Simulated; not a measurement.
# WS2: a normal mode against strain

A grid of runs gives the map.

Computed with an electronic-structure code (DFT PBE+D3(BJ), scalar-relativistic, plane waves, PAW, unless a step's input says otherwise).

10 further runs of the same task are left out: 10 set aside as unsound or not needed.

### Step 1. The system as given

Symmetry: P6_3/mmc, No. 194, hexagonal system. The conventional cell has a = 3.154 Å, b = 3.154 Å, c = 12.143 Å, α = 90.00°, β = 90.00°, γ = 120.00°. W (site symmetry -6m2) has 6 S at 2.41 Å as nearest neighbours. S (site symmetry 3m) has 3 W at 2.41 Å as nearest neighbours.

As a file:

```xyz
6
Lattice="3.1541 0.0000 0.0000 -1.5770 2.7315 0.0000 0.0000 0.0000 12.1428" Properties=species:S:1:pos:R:3 pbc="T T T"
W     0.0000    1.8210    9.1063
W     1.5770    0.9105    3.0365
S     0.0000    1.8210    1.4617
S     1.5770    0.9105    7.5315
S     0.0000    1.8210    4.6113
S     1.5770    0.9105   10.6810
```

It goes back to an entry of the Materials Project, which need not be the stable form.

It is the result of an earlier relaxation at this level (volume 17.44 Å³/atom; gap on the mesh: 0.89 eV).

### Step 2. The grid

The energy is mapped over a normal mode and a strain (zone-centre modes of the cell shown) (x along [1 0 0], y along [1 2 0], z along [0 0 1] of the conventional cell).

The axes are (1) amplitude of mode 4 (29 cm⁻¹), largest displacement in the unstrained cell: 11 values from −0.341 Å; (2) equal normal strain along x, y and z: 7 values from −2.50 %.

Nothing else is relaxed (the pattern is fixed in fractional coordinates). Energies count from the relaxed high-symmetry cell. Points are written as (first, second).

The modes come from a phonon run on the reference cell, made beforehand.

Displacement patterns for an amplitude of 1 (Å):

```
atom      x1     y1     z1
  W1   1.000  0.000  0.000
  W2  -1.000  0.000  0.000
  S3  -0.988  0.000  0.000
  S4   0.988  0.000  0.000
  S5  -0.988  0.000  0.000
  S6   0.988  0.000  0.000
```

Below, 8 of the grid's runs; all are launched alike.

### Step 3. The run at (−0.341 Å, −0.83 %)

The input, input.yaml:

```yaml
crystal:
  lattice:
    - [3.12788992, 0.0, 0.0]
    - [-1.56394496, 2.7088321309, 0.0]
    - [0.0, 0.0, 12.0419661514]
  atoms:
    - { symbol: W, position: [0.2252190107, 0.6666666667, 0.7499331087] }
    - { symbol: W, position: [0.7747809893, 0.3333333333, 0.2500668913] }
    - { symbol: S, position: [0.4401835172, 0.6666666667, 0.1203774713] }
    - { symbol: S, position: [0.5598444733, 0.3333333333, 0.6202447091] }
    - { symbol: S, position: [0.4401555267, 0.6666666667, 0.3797552909] }
    - { symbol: S, position: [0.5598164828, 0.3333333333, 0.8796225287] }
basis:
  ecutwfc: 420
kpoints:
  mp_grid: { grid: [12, 12, 4] }
hamiltonian:
  xc: pbe
  dispersion: d3bj
scf:
  occupations: { method: gaussian, width: 0.05 }
output:
  forces: true
  stress: true
  eigenvalues: true
```

Run with:

```console
dft run input.yaml --threads 2 --pin off --max-ram 4096MiB --backend cpu --events-out ev --progress --plain --runs-dir out
```

Standard output, shortened:

```text
Warning: RAYON_NUM_THREADS=2 ignored (pool sized by the plan → 2); use --threads N
[...]
Pseudopotentials: kind: paw
Pseudopotential: W, paw, valence charge 14, recommended cutoff 420 eV (normal), W.paw
Pseudopotential: S, paw, valence charge 6, recommended cutoff 420 eV (normal), S.paw
Functional definition: PBE
[...]
Crystal: 6 atoms, lattice volume = 102.031 Å³
Basis set: ecut = 420 eV, 1997 PW (Γ), exchange–correlation on 48×48×162 points (8 copies of the dense FFT grid, shifted against one another)
Bands: 32, of which v1, the nominal top of the filled ones, is band 26 counted from 1 (25 counted from 0)
Symmetry: 2 space group operations
Space group: P-1 (ITA 2), of the structure as read, at distance tolerance 4.7e-5 Å
k-points: 292 of 576
[...]
SCF iter   1: F=—  HF=-24385.189132 eV  |F-HF|=—  |Δ(HF+E_count)|=         —  Δρ=5.36e-3  dr2=1.17e-2  ethr=1.77e-3  ⟨swp⟩=6.3  Hψ=44141  notcnv=0
[...]
SCF iter   6: F=-24385.197976 eV  HF=-24385.197976 eV  |F-HF|=3.04e-8  |Δ(HF+E_count)|=   5.11e-7  Δρ=7.26e-6  dr2=6.37e-8  ethr=1.92e-10  ⟨swp⟩=9.4  Hψ=46298  notcnv=0
[...]
SCF converged after 6 iterations
Free energy (F): -24385.197976 eV
[...]
E sigma→0 (E₀):  -24385.197976 eV
Fermi energy:    13.002226 eV
[...]
--- Forces (eV/Å), atoms counted from 1 ---
  atom   1  W      0.18427546    -0.02905710     0.00056980
  atom   2  W     -0.18427546     0.02905710    -0.00056980
  atom   3  S     -0.02076397     0.05850132    -0.34821851
  atom   4  S      0.02055110    -0.05906897    -0.34586741
  atom   5  S     -0.02055110     0.05906897     0.34586741
  atom   6  S      0.02076397    -0.05850132     0.34821851
[...]
--- Stress (GPa, compression-positive) ---
        4.298406      -0.121756       0.009428
       -0.121756       4.657279      -0.003326
        0.009428      -0.003326       5.861284
  P = ⅓ Tr σ = 4.9390 GPa (49.390 kbar)
--- Band table (eV; the first three rows and the last of 292) ---
[...]
```

Wall time 7 s (2 threads of AMD EPYC 9R45 (Zen 5), shared host); peak memory 0.89 GiB.

Energy on the map's scale: 122 meV.

### Step 4. Point (−0.341 Å, −2.50 %)

input.yaml: that of step 3 with these lines changed.

```diff
@@ -2,5 +2,5 @@
   lattice:
-    - [3.12788992, 0.0, 0.0]
-    - [-1.56394496, 2.7088321309, 0.0]
-    - [0.0, 0.0, 12.0419661514]
+    - [3.0752169728, 0.0, 0.0]
+    - [-1.5376084864, 2.6632160206, 0.0]
+    - [0.0, 0.0, 11.83918221]
   atoms:
```

Run with:

```console
dft run input.yaml --threads 2 --pin off --max-ram 4096MiB --backend cpu --events-out ev --progress --plain --runs-dir out
```

Standard output, shortened:

```text
[...]
SCF converged after 7 iterations
Free energy (F): -24384.878623 eV
[...]
E sigma→0 (E₀):  -24384.878623 eV
Fermi energy:    13.946688 eV
[...]
--- Forces (eV/Å), atoms counted from 1 ---
  atom   1  W      0.21749498    -0.03459242     0.00062777
  atom   2  W     -0.21749498     0.03459242    -0.00062777
  atom   3  S     -0.02822374     0.06896862    -1.35232029
  atom   4  S      0.02801589    -0.06961887    -1.34948981
  atom   5  S     -0.02801589     0.06961887     1.34948981
  atom   6  S      0.02822374    -0.06896862     1.35232029
[...]
--- Stress (GPa, compression-positive) ---
       14.618790      -0.115418       0.011227
       -0.115418      15.074124      -0.003951
        0.011227      -0.003951      17.461779
  P = ⅓ Tr σ = 15.7182 GPa (157.182 kbar)
--- Band table (eV; the first three rows and the last of 292) ---
[...]
```

It took 6.7 s on 2 threads of AMD EPYC 9R45 (Zen 5), shared host; peak memory 0.89 GiB.

On the map this point reads 442 meV.

### Step 5. Point (−0.205 Å, 0.83 %)

The input, input.yaml:

```yaml
crystal:
  lattice:
    - [3.1802474602, 0.0, 0.0]
    - [-1.5901237301, 2.7541750909, 0.0]
    - [0.0, 0.0, 12.2435358178]
  atoms:
    - { symbol: W, position: [0.2684647397, 0.6666666667, 0.7499331087] }
    - { symbol: W, position: [0.7315352603, 0.3333333333, 0.2500668913] }
    - { symbol: S, position: [0.3974434437, 0.6666666667, 0.1203774713] }
    - { symbol: S, position: [0.6025733507, 0.3333333333, 0.6202447091] }
    - { symbol: S, position: [0.3974266493, 0.6666666667, 0.3797552909] }
    - { symbol: S, position: [0.6025565563, 0.3333333333, 0.8796225287] }
basis:
  ecutwfc: 420
kpoints:
  mp_grid: { grid: [12, 12, 4] }
hamiltonian:
  xc: pbe
  dispersion: d3bj
scf:
  occupations: { method: gaussian, width: 0.05 }
output:
  forces: true
  stress: true
  eigenvalues: true
```

Run with:

```console
dft run input.yaml --threads 2 --pin off --max-ram 4096MiB --backend cpu --events-out ev --progress --plain --runs-dir out
```

Standard output, shortened:

```text
Warning: RAYON_NUM_THREADS=2 ignored (pool sized by the plan → 2); use --threads N
[...]
Pseudopotentials: kind: paw
Pseudopotential: W, paw, valence charge 14, recommended cutoff 420 eV (normal), W.paw
Pseudopotential: S, paw, valence charge 6, recommended cutoff 420 eV (normal), S.paw
Functional definition: PBE
[...]
Crystal: 6 atoms, lattice volume = 107.241 Å³
Basis set: ecut = 420 eV, 2081 PW (Γ), exchange–correlation on 48×48×180 points (8 copies of the dense FFT grid, shifted against one another)
Bands: 32, of which v1, the nominal top of the filled ones, is band 26 counted from 1 (25 counted from 0)
Symmetry: 2 space group operations
Space group: P-1 (ITA 2), of the structure as read, at distance tolerance 4.8e-5 Å
k-points: 292 of 576
[...]
SCF iter   1: F=—  HF=-24385.247840 eV  |F-HF|=—  |Δ(HF+E_count)|=         —  Δρ=4.98e-3  dr2=1.04e-2  ethr=1.77e-3  ⟨swp⟩=6.1  Hψ=43377  notcnv=0
[...]
SCF iter   6: F=-24385.258437 eV  HF=-24385.258437 eV  |F-HF|=3.07e-8  |Δ(HF+E_count)|=   2.66e-7  Δρ=6.71e-6  dr2=5.83e-8  ethr=1.92e-10  ⟨swp⟩=9.2  Hψ=43632  notcnv=0
[...]
SCF converged after 6 iterations
Free energy (F): -24385.258437 eV
[...]
E sigma→0 (E₀):  -24385.258437 eV
Fermi energy:    12.090282 eV
[...]
--- Forces (eV/Å), atoms counted from 1 ---
  atom   1  W      0.10286097    -0.00974648     0.00050024
  atom   2  W     -0.10286097     0.00974648    -0.00050024
  atom   3  S     -0.01455156     0.01914445     0.45007653
  atom   4  S      0.01447623    -0.01933313     0.45157543
  atom   5  S     -0.01447623     0.01933313    -0.45157543
  atom   6  S      0.01455156    -0.01914445    -0.45007653
[...]
--- Stress (GPa, compression-positive) ---
       -3.830433      -0.096952       0.005107
       -0.096952      -3.728535      -0.001081
        0.005107      -0.001081      -3.910140
  P = ⅓ Tr σ = -3.8230 GPa (-38.230 kbar)
--- Band table (eV; the first three rows and the last of 292) ---
[...]
```

It took 7.2 s on 2 threads of AMD EPYC 9R45 (Zen 5), shared host; peak memory 0.95 GiB.

That is 62 meV from the zero.

### Step 6. Point (−0.205 Å, −0.83 %)

input.yaml: that of step 5 with these lines changed.

```diff
@@ -2,5 +2,5 @@
   lattice:
-    - [3.1802474602, 0.0, 0.0]
-    - [-1.5901237301, 2.7541750909, 0.0]
-    - [0.0, 0.0, 12.2435358178]
+    - [3.12788992, 0.0, 0.0]
+    - [-1.56394496, 2.7088321309, 0.0]
+    - [0.0, 0.0, 12.0419661514]
   atoms:
```

Run with:

```console
dft run input.yaml --threads 2 --pin off --max-ram 4096MiB --backend cpu --events-out ev --progress --plain --runs-dir out
```

Standard output, shortened:

```text
[...]
SCF converged after 6 iterations
Free energy (F): -24385.251222 eV
[...]
E sigma→0 (E₀):  -24385.251222 eV
Fermi energy:    12.975705 eV
[...]
--- Forces (eV/Å), atoms counted from 1 ---
  atom   1  W      0.12173790    -0.01158522     0.00059826
  atom   2  W     -0.12173790     0.01158522    -0.00059826
  atom   3  S     -0.01948808     0.02271301    -0.41162721
  atom   4  S      0.01942163    -0.02293225    -0.40978999
  atom   5  S     -0.01942163     0.02293225     0.40978999
  atom   6  S      0.01948808    -0.02271301     0.41162721
[...]
--- Stress (GPa, compression-positive) ---
        4.313147      -0.100968       0.006103
       -0.100968       4.443742      -0.001280
        0.006103      -0.001280       5.172384
  P = ⅓ Tr σ = 4.6431 GPa (46.431 kbar)
--- Band table (eV; the first three rows and the last of 292) ---
[...]
```

Wall time 7.3 s (2 threads of AMD EPYC 9R45 (Zen 5), shared host); peak memory 0.92 GiB.

Energy on the map's scale: 69 meV.

### Step 7. Grid point (−0.205 Å, −2.50 %)

input.yaml: that of step 6 with these lines changed.

```diff
@@ -2,5 +2,5 @@
   lattice:
-    - [3.12788992, 0.0, 0.0]
-    - [-1.56394496, 2.7088321309, 0.0]
-    - [0.0, 0.0, 12.0419661514]
+    - [3.0752169728, 0.0, 0.0]
+    - [-1.5376084864, 2.6632160206, 0.0]
+    - [0.0, 0.0, 11.83918221]
   atoms:
@@ -25 +25,5 @@
   eigenvalues: true
+  write_density: true
+  write_potential: true
+  elf: true
+  volumetric_format: npy
```

Run with:

```console
dft run input.yaml --threads 2 --pin off --max-ram 4096MiB --backend cpu --events-out ev --progress --plain --runs-dir out
```

Standard output, shortened:

```text
[...]
SCF converged after 7 iterations
Free energy (F): -24384.942126 eV
[...]
E sigma→0 (E₀):  -24384.942126 eV
Fermi energy:    13.917932 eV
[...]
--- Forces (eV/Å), atoms counted from 1 ---
  atom   1  W      0.14412091    -0.01372433     0.00067436
  atom   2  W     -0.14412091     0.01372433    -0.00067436
  atom   3  S     -0.02542263     0.02678128    -1.42802361
  atom   4  S      0.02536987    -0.02703137    -1.42578415
  atom   5  S     -0.02536987     0.02703137     1.42578415
  atom   6  S      0.02542263    -0.02678128     1.42802361
[...]
--- Stress (GPa, compression-positive) ---
       14.643122      -0.101331       0.007270
       -0.101331      14.809741      -0.001522
        0.007270      -0.001522      16.638387
  P = ⅓ Tr σ = 15.3638 GPa (153.638 kbar)
--- Band table (eV; the first three rows and the last of 292) ---
[...]
```

Wall time 8.4 s (2 threads of AMD EPYC 9R45 (Zen 5), shared host); peak memory 0.88 GiB.

Density in a lattice plane of the grid's cell (edges 3.08 and 11.84 Å, at 0.333 of the third edge), which holds W and S.

Ten even steps from '0' (0.04 e/Å³) to '9' (5.05 e/Å³):
```
000110
001111
001211
000110
120000
000110
001211
001111
000110
000000
000000
000000
011000
100165
200599
100165
011000
000000
000000
000000
```
Columns run along the first of these edges and rows up along the second, over one cell in 6 and 20 even steps from the bottom left corner. Atoms in the plane (fractional): W at (0.73, 0.25), S at (0.60, 0.62), S at (0.60, 0.88).

ELF in the same plane.

Values, 12 rows by 6 columns:
```
0.36 0.22 0.82 0.82 0.80 0.86
0.32 0.23 0.74 0.71 0.63 0.79
0.35 0.40 0.20 0.19 0.19 0.18
0.32 0.23 0.74 0.71 0.63 0.79
0.36 0.22 0.82 0.82 0.80 0.85
0.03 0.06 0.08 0.23 0.36 0.12
0.53 0.77 0.73 0.39 0.10 0.12
0.41 0.68 0.65 0.33 0.26 0.23
0.49 0.28 0.24 0.64 0.19 0.40
0.41 0.68 0.65 0.33 0.26 0.23
0.53 0.77 0.73 0.39 0.10 0.12
0.03 0.06 0.08 0.22 0.36 0.12
```
Columns run along the first of these edges and rows up along the second, over one cell in 6 and 12 even steps from the bottom left corner. Atoms in the plane (fractional): W at (0.73, 0.25), S at (0.60, 0.62), S at (0.60, 0.88).

Both are smooth fields of the valence electrons: close to the nuclei they are not physical.

The highest ELF values outside the cores: 0.95 beside S, off the lines to its neighbours, 0.8 Å from S; 0.86 on the S–W line, 0.8 Å from S; 0.86 in the shell around S, 0.7 Å from S.

Energy on the map's scale: 378 meV.

[end of part 1 of 2]
